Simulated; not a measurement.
# AlBFH₅Si: a spread of methods and bases

How do the results and run time of AlBFH₅Si respond when the settings are drawn wide?

The runs use an electronic-structure code, Gaussian basis; the settings change from run to run.

### 1 The molecule

An earlier PBE0-D4 in a triple-zeta def2 set relaxation fixed the geometry.

SMILES `F[B]([AlH2])[SiH3]`, 9 atoms, charge 0, spin multiplicity 1.

Atoms are counted from 1 here; the program's logs count them from 0.

Bond lengths: F1–B2 1.332 Å, B2–Al3 2.170 Å, B2–Si4 2.050 Å, Al3–H5 1.592 Å, Al3–H6 1.592 Å, Si4–H7 1.493 Å, Si4–H8 1.489 Å, Si4–H9 1.493 Å. Angles: F1–B2–Al3 119.8°, F1–B2–Si4 118.1°, Al3–B2–Si4 122.1°, B2–Al3–H5 120.6°, B2–Al3–H6 120.9°, H5–Al3–H6 118.4°, B2–Si4–H7 107.7°, B2–Si4–H8 116.1°, B2–Si4–H9 108.3°, H7–Si4–H8 108.9°, H7–Si4–H9 106.6°, H8–Si4–H9 108.9°.

### 2 PBE/def2-mTZVP

This run has density fitting with cc-pVTZ-jkfit, D3(BJ) with three-body dispersion.

File in.yaml:

```yaml
crystal:
  periodic: [false, false, false]
  atoms:
    - {symbol: F, position_ang: [0.615031, -1.263006, -1.673637]}
    - {symbol: B, position_ang: [0.270219, -0.412238, -0.708543]}
    - {symbol: Al, position_ang: [0.401732, 1.725496, -1.058785]}
    - {symbol: Si, position_ang: [-0.381375, -1.186756, 1.073884]}
    - {symbol: H, position_ang: [1.735849, 2.523422, -0.713385]}
    - {symbol: H, position_ang: [-0.856118, 2.546788, -1.586758]}
    - {symbol: H, position_ang: [-1.798848, -0.757759, 1.263736]}
    - {symbol: H, position_ang: [-0.303666, -2.667576, 1.212633]}
    - {symbol: H, position_ang: [0.405474, -0.554871, 2.173855]}
basis:
  gaussian: {orbitals: def2-mTZVP, fitting: {mean_field: cc-pVTZ-jkfit}}
hamiltonian: {xc: {name: PBE}, dispersion: d3bjatm}
output: {forces: true}
```

Started as:

```console
dft run in.yaml --threads 2 --pin off --events-out ev --progress --plain --max-ram 4352MiB
```

Log:

```text
Functional definition: PBE
  name "PBE"
  cite "Perdew, Burke & Ernzerhof, Phys. Rev. Lett. 77, 3865 (1996) doi:10.1103/PhysRevLett.77.3865"
  parent pbe
  parameter kappa = 0.804
  parameter beta = 0.06672455060314922
  exchange = pbe_x(kappa = kappa, mu = beta*pi^2/3)
  correlation = pbe_c(beta = beta)
550 factors; integrals over basis functions are off by at most 2.7e-1 eV
mean field evaluation 1: about -17935.6881 eV, gradient 3.2e1 eV
mean field evaluation 2: about -17934.3136 eV, gradient 5.0e1 eV
mean field evaluation 4: about -17938.3236 eV, gradient 2.6e0 eV
mean field evaluation 8: about -17938.3439 eV, gradient 4.0e-2 eV
mean field -17938.34393963 eV, -659.2219807353 hartree, gradient 7.2e-5 eV, S^2 0.000000; 0 other end points of the search recorded, 0 dependent functions left out
the calculation of the forces begins
reference -17938.34399247 eV, -659.2219826769 hartree; 23, 23 occupied and 74, 74 virtual orbitals, 550 factors
Total energy: -17938.49970358 eV, -659.2277049549 hartree
Atom 0 at     0.615031    -1.263006    -1.673637 Å, force     0.159825    -0.406014    -0.448673 eV/Å
Atom 1 at     0.270219    -0.412238    -0.708543 Å, force    -0.124096     0.360611     0.348475 eV/Å
Atom 2 at     0.401732     1.725496    -1.058785 Å, force    -0.007991    -0.149594     0.016840 eV/Å
Atom 3 at    -0.381375    -1.186756     1.073884 Å, force     0.061644     0.050806    -0.134997 eV/Å
Atom 4 at     1.735849     2.523422    -0.713385 Å, force     0.149274     0.108316     0.042138 eV/Å
Atom 5 at    -0.856118     2.546788    -1.586758 Å, force    -0.142861     0.111195    -0.055910 eV/Å
Atom 6 at    -1.798848    -0.757759     1.263736 Å, force    -0.183251     0.050758     0.043341 eV/Å
Atom 7 at    -0.303666    -2.667576     1.212633 Å, force     0.002232    -0.200464     0.034377 eV/Å
Atom 8 at     0.405474    -0.554871     2.173855 Å, force     0.085223     0.074386     0.154408 eV/Å
Dipole moment:     0.004288     0.013944    -0.011617 e Å
```

Wall time 1.2 s (2 threads of Arm Neoverse V1, shared host).

Largest force 0.626 eV/Å, dipole 0.09 D.

### 3 CAM-B3LYP/def2-mTZVP

Options: charge +1, multiplicity 2, density fitting with cc-pVTZ-jkfit, high accuracy.

Changes to in.yaml since step 2:

```diff
@@ -14,3 +14,6 @@
   gaussian: {orbitals: def2-mTZVP, fitting: {mean_field: cc-pVTZ-jkfit}}
-hamiltonian: {xc: {name: PBE}, dispersion: d3bjatm}
+total_charge: 1
+magnetization: {spin_polarized: true, initial_magnetization: 1}
+hamiltonian: {xc: {name: CAM-B3LYP}}
+accuracy: high
 output: {forces: true}
```

The command is unchanged.

Log:

```text
Functional definition: CAM-B3LYP
  name "CAM-B3LYP"
  cite "Yanai, Tew & Handy, Chem. Phys. Lett. 393, 51 (2004) doi:10.1016/j.cplett.2004.06.011"
  cite "Iikura, Tsuneda, Yanai & Hirao, J. Chem. Phys. 115, 3540 (2001) doi:10.1063/1.1383587"
  cite "Becke, Phys. Rev. A 38, 3098 (1988) doi:10.1103/PhysRevA.38.3098"
  cite "Lee, Yang & Parr, Phys. Rev. B 37, 785 (1988) doi:10.1103/PhysRevB.37.785"
  cite "Vosko, Wilk & Nusair, Can. J. Phys. 58, 1200 (1980) doi:10.1139/p80-159"
  parameter alpha = 0.19
  parameter beta = 0.46
  parameter omega = 0.33/bohr
  parameter ac = 0.81
  # Exact exchange under (alpha + beta erf(omega r))/r, Becke's under what is left of 1/r.
  exchange = (1 - alpha - beta)*b88_x + beta*b88_x_sr(omega) + alpha*exact_x + beta*exact_x_lr(omega)
  correlation = (1 - ac)*vwn5_c + ac*lyp_c
550 factors; integrals over basis functions are off by at most 2.7e-1 eV
550 factors; integrals over basis functions are off by at most 1.3e-6 eV
mean field evaluation 1: about -17934.6833 eV, gradient 4.3e1 eV
mean field evaluation 2: about -17920.5270 eV, gradient 8.1e1 eV
mean field evaluation 4: about -17940.3174 eV, gradient 1.6e0 eV
mean field evaluation 8: about -17940.3348 eV, gradient 8.1e-2 eV
mean field evaluation 16: about -17940.3349 eV, gradient 2.0e-4 eV
mean field -17940.33494207 eV, -659.2951487253 hartree, gradient 3.6e-8 eV, S^2 0.755935; 0 other end points of the search recorded, 0 dependent functions left out
the calculation of the forces begins
reference -17940.33496699 eV, -659.2951496411 hartree; 23, 22 occupied and 74, 75 virtual orbitals, 550 factors
Total energy: -17940.33496699 eV, -659.2951496411 hartree
Atom 0 at     0.615031    -1.263006    -1.673637 Å, force    -0.599776     1.866256     1.671586 eV/Å
Atom 1 at     0.270219    -0.412238    -0.708543 Å, force     0.835347    -3.009923    -2.333128 eV/Å
Atom 2 at     0.401732     1.725496    -1.058785 Å, force     0.075600     2.338583    -0.176555 eV/Å
Atom 3 at    -0.381375    -1.186756     1.073884 Å, force    -0.862260    -0.190828     2.304502 eV/Å
Atom 4 at     1.735849     2.523422    -0.713385 Å, force    -0.039875    -0.704943     0.064378 eV/Å
Atom 5 at    -0.856118     2.546788    -1.586758 Å, force    -0.017789    -0.704489     0.072115 eV/Å
Atom 6 at    -1.798848    -0.757759     1.263736 Å, force     0.303507     0.087266    -0.441268 eV/Å
Atom 7 at    -0.303666    -2.667576     1.212633 Å, force     0.243121     0.268215    -0.642216 eV/Å
Atom 8 at     0.405474    -0.554871     2.173855 Å, force     0.062125     0.049862    -0.519414 eV/Å
Dipole moment:    -0.003923     0.323394     0.015325 e Å
```

It took 8 s on 2 threads of Arm Neoverse V1, shared host; peak memory 0.35 GiB.

Largest force 3.899 eV/Å, ⟨S²⟩ 0.756.

### 4 r2SCAN0/aug-cc-pVTZ

Options: D3(BJ) dispersion.

Changes to in.yaml since step 3:

```diff
@@ -13,7 +13,3 @@
 basis:
-  gaussian: {orbitals: def2-mTZVP, fitting: {mean_field: cc-pVTZ-jkfit}}
-total_charge: 1
-magnetization: {spin_polarized: true, initial_magnetization: 1}
-hamiltonian: {xc: {name: CAM-B3LYP}}
-accuracy: high
-output: {forces: true}
+  gaussian: {orbitals: aug-cc-pVTZ}
+hamiltonian: {xc: {name: r2SCAN0}, dispersion: d3bj}
```

The command is unchanged.

Log:

```text
Warning: the engine holds no damping parameters fitted to this dispersion correction and functional, so the run takes those fitted to r2scan0 beside the three-body term, which d3bj leaves out (hamiltonian.dispersion, under Limitations)
Functional definition: r2SCAN0
  name "r2SCAN0"
  cite "Bursch, Neugebauer, Ehlert & Grimme, J. Chem. Phys. 156, 134105 (2022) doi:10.1063/5.0086040"
  cite "Furness, Kaplan, Ning, Perdew & Sun, J. Phys. Chem. Lett. 11, 8208 (2020) doi:10.1021/acs.jpclett.0c02405"
  cite "Furness, Kaplan, Ning, Perdew & Sun, J. Phys. Chem. Lett. 11, 9248 (2020) doi:10.1021/acs.jpclett.0c03077"
  parent r2scan
  parameter a = 0.25
  parameter k0 = 0.174
  parameter k1 = 0.065
  parameter a1 = 4.9479
  exchange = (1 - a)*r2scan_x(k0 = k0, k1 = k1, a1 = a1) + a*exact_x
  correlation = r2scan_c
1475 factors; their error is unknown
mean field evaluation 1: about -17945.3213 eV, gradient 2.8e1 eV
mean field evaluation 2: about -17945.3218 eV, gradient 3.3e1 eV
mean field evaluation 4: about -17946.8727 eV, gradient 1.3e0 eV
mean field evaluation 8: about -17946.9377 eV, gradient 2.2e-1 eV
mean field -17946.93777028 eV, -659.5377981864 hartree, gradient 4.0e-5 eV, S^2 0.000000; 0 other end points of the search recorded, 0 dependent functions left out
reference -17946.93778938 eV, -659.5377988883 hartree; 23, 23 occupied and 284, 284 virtual orbitals, 1475 factors
Total energy: -17946.99260050 eV, -659.5398131599 hartree
```

Run time: 12 s. Hardware: 2 threads of Arm Neoverse V1, shared host; peak memory 0.71 GiB.

### 5 wB97X/x2c-TZVPPall

Set apart from the defaults: charge -1, multiplicity 2, restricted open-shell orbitals, a grid of angular degree 23.

Changes to in.yaml since step 4:

```diff
@@ -13,3 +13,5 @@
 basis:
-  gaussian: {orbitals: aug-cc-pVTZ}
-hamiltonian: {xc: {name: r2SCAN0}, dispersion: d3bj}
+  gaussian: {orbitals: x2c-TZVPPall, final_grid: {core_spheres: 8, valence_spheres: 7, degree: 23}}
+total_charge: -1
+magnetization: {spin_polarized: false, initial_magnetization: 1}
+hamiltonian: {xc: {name: wB97X}}
```

The command is unchanged.

Log:

```text
Functional definition: wB97X
  name "wB97X"
  cite "Chai & Head-Gordon, J. Chem. Phys. 128, 084106 (2008) doi:10.1063/1.2834918"
  cite "Becke, J. Chem. Phys. 107, 8554 (1997) doi:10.1063/1.475007"
  parameter omega = 0.3/bohr
  parameter cx = 0.157706
  parameter cx1 = 0.726479
  parameter cx2 = 1.04760
  parameter cx3 = -5.70635
  parameter cx4 = 13.2794
  parameter css1 = -4.33879
  parameter css2 = 18.2308
  parameter css3 = -31.7430
  parameter css4 = 17.2901
  parameter cos1 = 2.37031
  parameter cos2 = -11.3995
  parameter cos3 = 6.58405
  parameter cos4 = -3.78132
  # The coefficients of nought are those of the uniform gas.
  exchange = spin_sum(e_x_unif_sr(omega)*poly(b97_u_x, 1 - cx, cx1, cx2, cx3, cx4)) + cx*exact_x_sr(omega)
      + exact_x_lr(omega)
  correlation = spin_sum(e_c_pw_same_spin*poly(b97_u_same, 1, css1, css2, css3, css4))
      + integral(e_c_pw_opposite_spin*poly(b97_u_opposite, 1, cos1, cos2, cos3, cos4))
1190 factors; their error is unknown
293 factors; integrals over basis functions are off by at most 1.2e-5 eV
mean field evaluation 1: about -17979.2251 eV, gradient 2.1e1 eV
mean field evaluation 2: about -17980.5028 eV, gradient 1.8e1 eV
mean field evaluation 4: about -17981.0863 eV, gradient 1.8e0 eV
mean field evaluation 8: about -17981.1163 eV, gradient 3.2e-2 eV
mean field evaluation 16: about -17981.1163 eV, gradient 2.3e-3 eV
mean field evaluation 32: about -17840.8261 eV, gradient 1.9e2 eV
mean field -17981.11633457 eV, -660.7938372570 hartree, gradient 1.2e-5 eV, S^2 0.750000; 2 other end points of the search recorded, 0 dependent functions left out
reference -17981.11630006 eV, -660.7938359887 hartree; 24, 23 occupied and 192, 193 virtual orbitals, 1190 factors
Total energy: -17981.11630006 eV, -660.7938359887 hartree
Relativity: scalar
```

It took 18 s on 2 threads of Arm Neoverse V1, shared host; peak memory 0.92 GiB.

### 6 RPBE/aug-cc-pVTZ

Options: charge +1, multiplicity 2, restricted open-shell orbitals, coordinates scaled by 1.25, high accuracy.

File in.yaml:

```yaml
crystal:
  periodic: [false, false, false]
  atoms:
    - {symbol: F, position_ang: [0.768789, -1.578758, -2.092047]}
    - {symbol: B, position_ang: [0.337774, -0.515298, -0.885678]}
    - {symbol: Al, position_ang: [0.502165, 2.156870, -1.323482]}
    - {symbol: Si, position_ang: [-0.476719, -1.483445, 1.342355]}
    - {symbol: H, position_ang: [2.169812, 3.154278, -0.891731]}
    - {symbol: H, position_ang: [-1.070148, 3.183484, -1.983447]}
    - {symbol: H, position_ang: [-2.248560, -0.947199, 1.579670]}
    - {symbol: H, position_ang: [-0.379583, -3.334471, 1.515791]}
    - {symbol: H, position_ang: [0.506843, -0.693589, 2.717319]}
basis:
  gaussian: {orbitals: aug-cc-pVTZ}
total_charge: 1
magnetization: {spin_polarized: false, initial_magnetization: 1}
hamiltonian: {xc: {name: RPBE}}
accuracy: high
output: {forces: true}
```

Same command.

Log:

```text
Functional definition: RPBE
  name "RPBE"
  cite "Hammer, Hansen & Nørskov, Phys. Rev. B 59, 7413 (1999) doi:10.1103/PhysRevB.59.7413"
  cite "Perdew, Burke & Ernzerhof, Phys. Rev. Lett. 77, 3865 (1996) doi:10.1103/PhysRevLett.77.3865"
  parameter kappa = 0.804
  parameter beta = 0.06672455060314922
  exchange = rpbe_x(kappa = kappa, mu = beta*pi^2/3)
  correlation = pbe_c(beta = beta)
4905 factors; integrals over basis functions are off by at most 3.7e-9 eV
mean field evaluation 1: about -17920.2007 eV, gradient 8.1e1 eV
mean field evaluation 2: about -17920.1961 eV, gradient 8.1e1 eV
mean field evaluation 4: about -17920.9472 eV, gradient 5.8e1 eV
mean field evaluation 8: about -17934.6880 eV, gradient 9.1e0 eV
mean field evaluation 16: about -17935.0618 eV, gradient 4.6e-2 eV
mean field evaluation 32: about -17935.0618 eV, gradient 9.5e-8 eV
mean field evaluation 64: about -17908.8638 eV, gradient 8.3e1 eV
mean field evaluation 96: about -17928.1590 eV, gradient 2.4e1 eV
mean field -17935.06183762 eV, -659.1013657110 hartree, gradient 5.2e-9 eV, S^2 0.750000; 7 other end points of the search recorded, 0 dependent functions left out
the calculation of the forces begins
reference -17935.06184659 eV, -659.1013660405 hartree; 23, 22 occupied and 284, 285 virtual orbitals, 4905 factors
Total energy: -17935.06184659 eV, -659.1013660405 hartree
Atom 0 at     0.768789    -1.578758    -2.092047 Å, force    -1.562043     3.947044     4.370437 eV/Å
Atom 1 at     0.337774    -0.515298    -0.885678 Å, force     1.126290    -3.562781    -3.168315 eV/Å
Atom 2 at     0.502165     2.156870    -1.323482 Å, force     0.105555     2.001185    -0.251118 eV/Å
Atom 3 at    -0.476719    -1.483445     1.342355 Å, force    -0.911663    -0.456597     2.291433 eV/Å
Atom 4 at     2.169812     3.154278    -0.891731 Å, force    -1.809670    -1.472061    -0.410328 eV/Å
Atom 5 at    -1.070148     3.183484    -1.983447 Å, force     1.666668    -1.505619     0.761193 eV/Å
Atom 6 at    -2.248560    -0.947199     1.579670 Å, force     2.718267    -0.697774    -0.654981 eV/Å
Atom 7 at    -0.379583    -3.334471     1.515791 Å, force    -0.003411     2.823148    -0.608925 eV/Å
Atom 8 at     0.506843    -0.693589     2.717319 Å, force    -1.329992    -1.076544    -2.329396 eV/Å
Dipole moment:    -0.106060     0.690768     0.303551 e Å
```

Wall time 84 s (2 threads of Arm Neoverse V1, shared host); peak memory 3 GiB.

Largest force 6.093 eV/Å.

(Continued in part 2 of 2.)
